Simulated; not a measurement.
**C₂H₃BClNO: a spread of methods and bases**

Aim: run C₂H₃BClNO under a spread of inputs, and see what each costs and gives.

The runs use an electronic-structure code, Gaussian basis; the settings change from run to run.

## Step 1: The molecule

The geometry comes from an earlier relaxation with PBE0-D4 in a triple-zeta def2 set; it is a stationary point, not always the lowest conformer.

SMILES `CB(Cl)N=C=O`, 9 atoms, charge 0, spin multiplicity 1.

Atoms are counted from 1 here; the program's logs count them from 0.

Bond lengths: C1–B2 1.554 Å, C1–H7 1.096 Å, C1–H8 1.090 Å, C1–H9 1.093 Å, B2–Cl3 1.770 Å, B2–N4 1.416 Å, N4–C5 1.201 Å, C5–O6 1.159 Å. Angles: B2–C1–H7 109.3°, B2–C1–H8 112.8°, B2–C1–H9 111.1°, H7–C1–H8 108.3°, H7–C1–H9 105.7°, H8–C1–H9 109.4°, C1–B2–Cl3 119.6°, C1–B2–N4 122.4°, Cl3–B2–N4 118.0°, B2–N4–C5 149.0°, N4–C5–O6 175.4°.

## Step 2: wB97/cc-pVDZ

Options: relativity set to scalar.

Contents of in.yaml:

```yaml
crystal:
  periodic: [false, false, false]
  atoms:
    - {symbol: C, position_ang: [0.340125, -1.447990, -0.153245]}
    - {symbol: B, position_ang: [0.372467, 0.104922, -0.189830]}
    - {symbol: Cl, position_ang: [1.731502, 0.932388, -0.965096]}
    - {symbol: N, position_ang: [-0.660342, 0.899520, 0.363913]}
    - {symbol: C, position_ang: [-1.112362, 1.989161, 0.589466]}
    - {symbol: O, position_ang: [-1.620347, 2.998397, 0.848203]}
    - {symbol: H, position_ang: [0.221822, -1.831172, -1.173383]}
    - {symbol: H, position_ang: [-0.474522, -1.839304, 0.456468]}
    - {symbol: H, position_ang: [1.290158, -1.852222, 0.206405]}
basis:
  gaussian: {orbitals: cc-pVDZ}
hamiltonian: {xc: {name: wB97}, pseudopotentials: {relativity: scalar}}
output: {forces: true}
```

Started as:

```console
> dft run in.yaml --threads 4 --pin off --events-out ev --progress --plain --max-ram 10444MiB
```

Standard output, cut to the lines that bear on the results:

```text
Functional definition: wB97
  name "wB97"
  cite "Chai & Head-Gordon, J. Chem. Phys. 128, 084106 (2008) doi:10.1063/1.2834918"
  cite "Becke, J. Chem. Phys. 107, 8554 (1997) doi:10.1063/1.475007"
[...]
  # The coefficients of nought are those of the uniform gas.
[...]
      + integral(e_c_pw_opposite_spin*poly(b97_u_opposite, 1, cos1, cos2, cos3, cos4))
1285 factors; their error is unknown
360 factors; integrals over basis functions are off by at most 1.8e-5 eV
[...]
mean field -18897.53922183 eV, -694.4717571900 hartree, gradient 4.2e-5 eV, S^2 0.000000; 0 other end points of the search recorded, 0 dependent functions left out
[...]
reference -18897.53921411 eV, -694.4717569063 hartree; 26, 26 occupied and 77, 77 virtual orbitals, 1285 factors
Total energy: -18897.53921411 eV, -694.4717569063 hartree
Relativity: scalar
Atom 0 at     0.340125    -1.447990    -0.153245 Å, force     0.011925     0.005285    -0.010627 eV/Å
Atom 1 at     0.372467     0.104922    -0.189830 Å, force     0.149374    -0.057305    -0.081220 eV/Å
Atom 2 at     1.731502     0.932388    -0.965096 Å, force     0.202232     0.112099    -0.115497 eV/Å
Atom 3 at    -0.660342     0.899520     0.363913 Å, force     0.034888    -0.812255    -0.002070 eV/Å
Atom 4 at    -1.112362     1.989161     0.589466 Å, force     0.015389     0.268434    -0.014692 eV/Å
Atom 5 at    -1.620347     2.998397     0.848203 Å, force    -0.402107     0.775530     0.205263 eV/Å
Atom 6 at     0.221822    -1.831172    -1.173383 Å, force    -0.033612    -0.080384    -0.277710 eV/Å
Atom 7 at    -0.474522    -1.839304     0.456468 Å, force    -0.254922    -0.110976     0.190800 eV/Å
Atom 8 at     1.290158    -1.852222     0.206405 Å, force     0.276832    -0.100428     0.105753 eV/Å
Dipole moment:    -0.053178    -0.330439     0.027629 e Å
```

It took 2.7 s on 4 threads of Arm Neoverse V1, shared host.

Largest force 0.897 eV/Å, dipole 1.61 D.

## Step 3: wB97/pcseg-2

Set apart from the defaults: charge +1, multiplicity 2, atoms shaken by 0.03 Å.

Contents of in.yaml:

```yaml
crystal:
  periodic: [false, false, false]
  atoms:
    - {symbol: C, position_ang: [0.366898, -1.419331, -0.142308]}
    - {symbol: B, position_ang: [0.353792, 0.062908, -0.210539]}
    - {symbol: Cl, position_ang: [1.765551, 0.949153, -0.964752]}
    - {symbol: N, position_ang: [-0.662876, 0.932676, 0.303014]}
    - {symbol: C, position_ang: [-1.065462, 1.995335, 0.602184]}
    - {symbol: O, position_ang: [-1.657997, 2.975027, 0.882976]}
    - {symbol: H, position_ang: [0.218409, -1.821381, -1.133563]}
    - {symbol: H, position_ang: [-0.487096, -1.813981, 0.451494]}
    - {symbol: H, position_ang: [1.261308, -1.838732, 0.236981]}
basis:
  gaussian: {orbitals: pcseg-2}
total_charge: 1
magnetization: {spin_polarized: true, initial_magnetization: 1}
hamiltonian: {xc: {name: wB97}}
```

Same command.

Standard output, cut to the lines that bear on the results:

```text
Functional definition: wB97
  name "wB97"
  cite "Chai & Head-Gordon, J. Chem. Phys. 128, 084106 (2008) doi:10.1063/1.2834918"
  cite "Becke, J. Chem. Phys. 107, 8554 (1997) doi:10.1063/1.475007"
[...]
  # The coefficients of nought are those of the uniform gas.
[...]
      + integral(e_c_pw_opposite_spin*poly(b97_u_opposite, 1, cos1, cos2, cos3, cos4))
1230 factors; their error is unknown
342 factors; integrals over basis functions are off by at most 6.6e-5 eV
[...]
mean field -18851.62379968 eV, -692.7843965486 hartree, gradient 1.5e-5 eV, S^2 0.774851; 6 other end points of the search recorded, 0 dependent functions left out
reference -18851.62378889 eV, -692.7843961521 hartree; 26, 25 occupied and 200, 201 virtual orbitals, 1230 factors
Total energy: -18851.62378889 eV, -692.7843961521 hartree
```

Run time: 27 s. Hardware: 4 threads of Arm Neoverse V1, shared host; peak memory 0.85 GiB.

⟨S²⟩ 0.775.

## Step 4: LC-wPBE/def2-mTZVP

Set apart from the defaults: high accuracy, the search for lower states set to light.

Contents of in.yaml:

```yaml
crystal:
  periodic: [false, false, false]
  atoms:
    - {symbol: C, position_ang: [0.340125, -1.447990, -0.153245]}
    - {symbol: B, position_ang: [0.372467, 0.104922, -0.189830]}
    - {symbol: Cl, position_ang: [1.731502, 0.932388, -0.965096]}
    - {symbol: N, position_ang: [-0.660342, 0.899520, 0.363913]}
    - {symbol: C, position_ang: [-1.112362, 1.989161, 0.589466]}
    - {symbol: O, position_ang: [-1.620347, 2.998397, 0.848203]}
    - {symbol: H, position_ang: [0.221822, -1.831172, -1.173383]}
    - {symbol: H, position_ang: [-0.474522, -1.839304, 0.456468]}
    - {symbol: H, position_ang: [1.290158, -1.852222, 0.206405]}
basis:
  gaussian: {orbitals: def2-mTZVP}
hamiltonian: {xc: {name: LC-wPBE}}
accuracy: high
scf: {lower_state_search: light}
output: {forces: true}
```

Same command.

Standard output, cut to the lines that bear on the results:

```text
Functional definition: LC-wPBE
  name "LC-wPBE"
  cite "Vydrov & Scuseria, J. Chem. Phys. 125, 234109 (2006) doi:10.1063/1.2409292"
  cite "Heyd & Scuseria, J. Chem. Phys. 120, 7274 (2004) doi:10.1063/1.1668634"
  cite "Ernzerhof & Perdew, J. Chem. Phys. 109, 3313 (1998) doi:10.1063/1.476928"
  cite "Perdew, Burke & Ernzerhof, Phys. Rev. Lett. 77, 3865 (1996) doi:10.1103/PhysRevLett.77.3865"
  parent pbe
[...]
2546 factors; integrals over basis functions are off by at most 1.8e-8 eV
664 factors; integrals over basis functions are off by at most 3.2e-9 eV
[...]
mean field -18855.83268888 eV, -692.9390703738 hartree, gradient 5.8e-8 eV, S^2 0.000000; 0 other end points of the search recorded, 0 dependent functions left out
[...]
reference -18855.83268888 eV, -692.9390703738 hartree; 26, 26 occupied and 105, 105 virtual orbitals, 2546 factors
Total energy: -18855.83268888 eV, -692.9390703738 hartree
Atom 0 at     0.340125    -1.447990    -0.153245 Å, force     0.044823    -0.010495    -0.056456 eV/Å
Atom 1 at     0.372467     0.104922    -0.189830 Å, force    -0.028929    -0.071427     0.028170 eV/Å
Atom 2 at     1.731502     0.932388    -0.965096 Å, force     0.005337     0.002429    -0.005047 eV/Å
Atom 3 at    -0.660342     0.899520     0.363913 Å, force     0.036789     0.184380    -0.025648 eV/Å
Atom 4 at    -1.112362     1.989161     0.589466 Å, force    -0.053773    -0.185401     0.034172 eV/Å
Atom 5 at    -1.620347     2.998397     0.848203 Å, force     0.020798     0.052811    -0.013041 eV/Å
Atom 6 at     0.221822    -1.831172    -1.173383 Å, force    -0.002888     0.006072     0.081990 eV/Å
Atom 7 at    -0.474522    -1.839304     0.456468 Å, force     0.050936     0.016819    -0.034289 eV/Å
Atom 8 at     1.290158    -1.852222     0.206405 Å, force    -0.073094     0.004813    -0.009850 eV/Å
Dipole moment:    -0.015053    -0.352921     0.007342 e Å
```

It took 5.5 s on 4 threads of Arm Neoverse V1, shared host; peak memory 0.5 GiB.

Largest force 0.196 eV/Å, dipole 1.70 D.

## Step 5: HSE06/def2-mTZVP

Options: charge +1, multiplicity 2, atoms shaken by 0.08 Å, a point charge of 2.00 e beside it, D4 dispersion.

Contents of in.yaml:

```yaml
crystal:
  periodic: [false, false, false]
  atoms:
    - {symbol: C, position_ang: [0.255936, -1.417338, -0.108167]}
    - {symbol: B, position_ang: [0.520651, 0.221257, -0.237143]}
    - {symbol: Cl, position_ang: [1.725029, 0.874374, -0.906748]}
    - {symbol: N, position_ang: [-0.573482, 0.913881, 0.264938]}
    - {symbol: C, position_ang: [-1.060778, 1.982889, 0.711224]}
    - {symbol: O, position_ang: [-1.487388, 3.035411, 0.913796]}
    - {symbol: H, position_ang: [0.217672, -1.848647, -1.127733]}
    - {symbol: H, position_ang: [-0.440837, -1.826857, 0.529192]}
    - {symbol: H, position_ang: [1.197050, -1.891242, 0.165092]}
basis:
  gaussian: {orbitals: def2-mTZVP, point_charges: [{charge: 2.00, position_ang: [6.372, -0.561, -0.528]}]}
total_charge: 1
magnetization: {spin_polarized: true, initial_magnetization: 1}
hamiltonian: {xc: {name: HSE06}, dispersion: d4}
output: {forces: true}
```

Launched as before.

Standard output:

```text
Functional definition: HSE06
  name "HSE06"
  cite "Heyd, Scuseria & Ernzerhof, J. Chem. Phys. 118, 8207 (2003) doi:10.1063/1.1564060"
  cite "Krukau, Vydrov, Izmaylov & Scuseria, J. Chem. Phys. 125, 224106 (2006) doi:10.1063/1.2404663"
  cite "Heyd & Scuseria, J. Chem. Phys. 120, 7274 (2004) doi:10.1063/1.1668634"
  cite "Ernzerhof & Perdew, J. Chem. Phys. 109, 3313 (1998) doi:10.1063/1.476928"
  cite "Perdew, Burke & Ernzerhof, Phys. Rev. Lett. 77, 3865 (1996) doi:10.1103/PhysRevLett.77.3865"
  parent pbe
  parameter a = 0.25
  parameter omega = 0.11/bohr
  # The whole range is PBE's own exchange, as in plane waves. The composition of these papers is wPBEh.
  exchange = pbe_x - a*pbe_x_sr(omega) + a*exact_x_sr(omega)
  correlation = pbe_c
1185 factors; integrals over basis functions are off by at most 1.3e-3 eV
114 factors; integrals over basis functions are off by at most 5.4e-7 eV
mean field evaluation 1: about -18815.9366 eV, gradient 6.6e1 eV
mean field evaluation 2: about -18783.3093 eV, gradient 1.0e2 eV
mean field evaluation 4: about -18832.3604 eV, gradient 2.4e1 eV
mean field evaluation 8: about -18835.3909 eV, gradient 1.0e0 eV
mean field evaluation 16: about -18835.4267 eV, gradient 3.0e-3 eV
mean field evaluation 32: about -18835.2575 eV, gradient 1.4e0 eV
mean field -18835.42668161 eV, -692.1891634385 hartree, gradient 4.5e-5 eV, S^2 0.762783; 2 other end points of the search recorded, 0 dependent functions left out
the calculation of the forces begins
reference -18835.42671904 eV, -692.1891648141 hartree; 26, 25 occupied and 105, 106 virtual orbitals, 1185 factors
Total energy: -18835.56737830 eV, -692.1943339463 hartree
Atom 0 at     0.255936    -1.417338    -0.108167 Å, force     2.551814     0.217768    -1.829332 eV/Å
Atom 1 at     0.520651     0.221257    -0.237143 Å, force    -7.141242    -5.249222     3.704524 eV/Å
Atom 2 at     1.725029     0.874374    -0.906748 Å, force     7.127270     3.692428    -3.999635 eV/Å
Atom 3 at    -0.573482     0.913881     0.264938 Å, force    -0.839479     2.203545     0.930616 eV/Å
Atom 4 at    -1.060778     1.982889     0.711224 Å, force    -0.296828    -0.016411    -0.932434 eV/Å
Atom 5 at    -1.487388     3.035411     0.913796 Å, force     0.464539    -1.537412     0.241069 eV/Å
Atom 6 at     0.217672    -1.848647    -1.127733 Å, force    -0.979737     0.728238    -0.079766 eV/Å
Atom 7 at    -0.440837    -1.826857     0.529192 Å, force    -2.062152    -0.448455     1.224606 eV/Å
Atom 8 at     1.197050    -1.891242     0.165092 Å, force     0.638492     0.490741     0.780128 eV/Å
Dipole moment:    -0.688039    -0.125687     0.319016 e Å
```

Run time: 4.5 s. Hardware: 4 threads of Arm Neoverse V1, shared host; peak memory 0.39 GiB.

Largest force 9.606 eV/Å, ⟨S²⟩ 0.763.

(Part 1 of 2 ends here.)
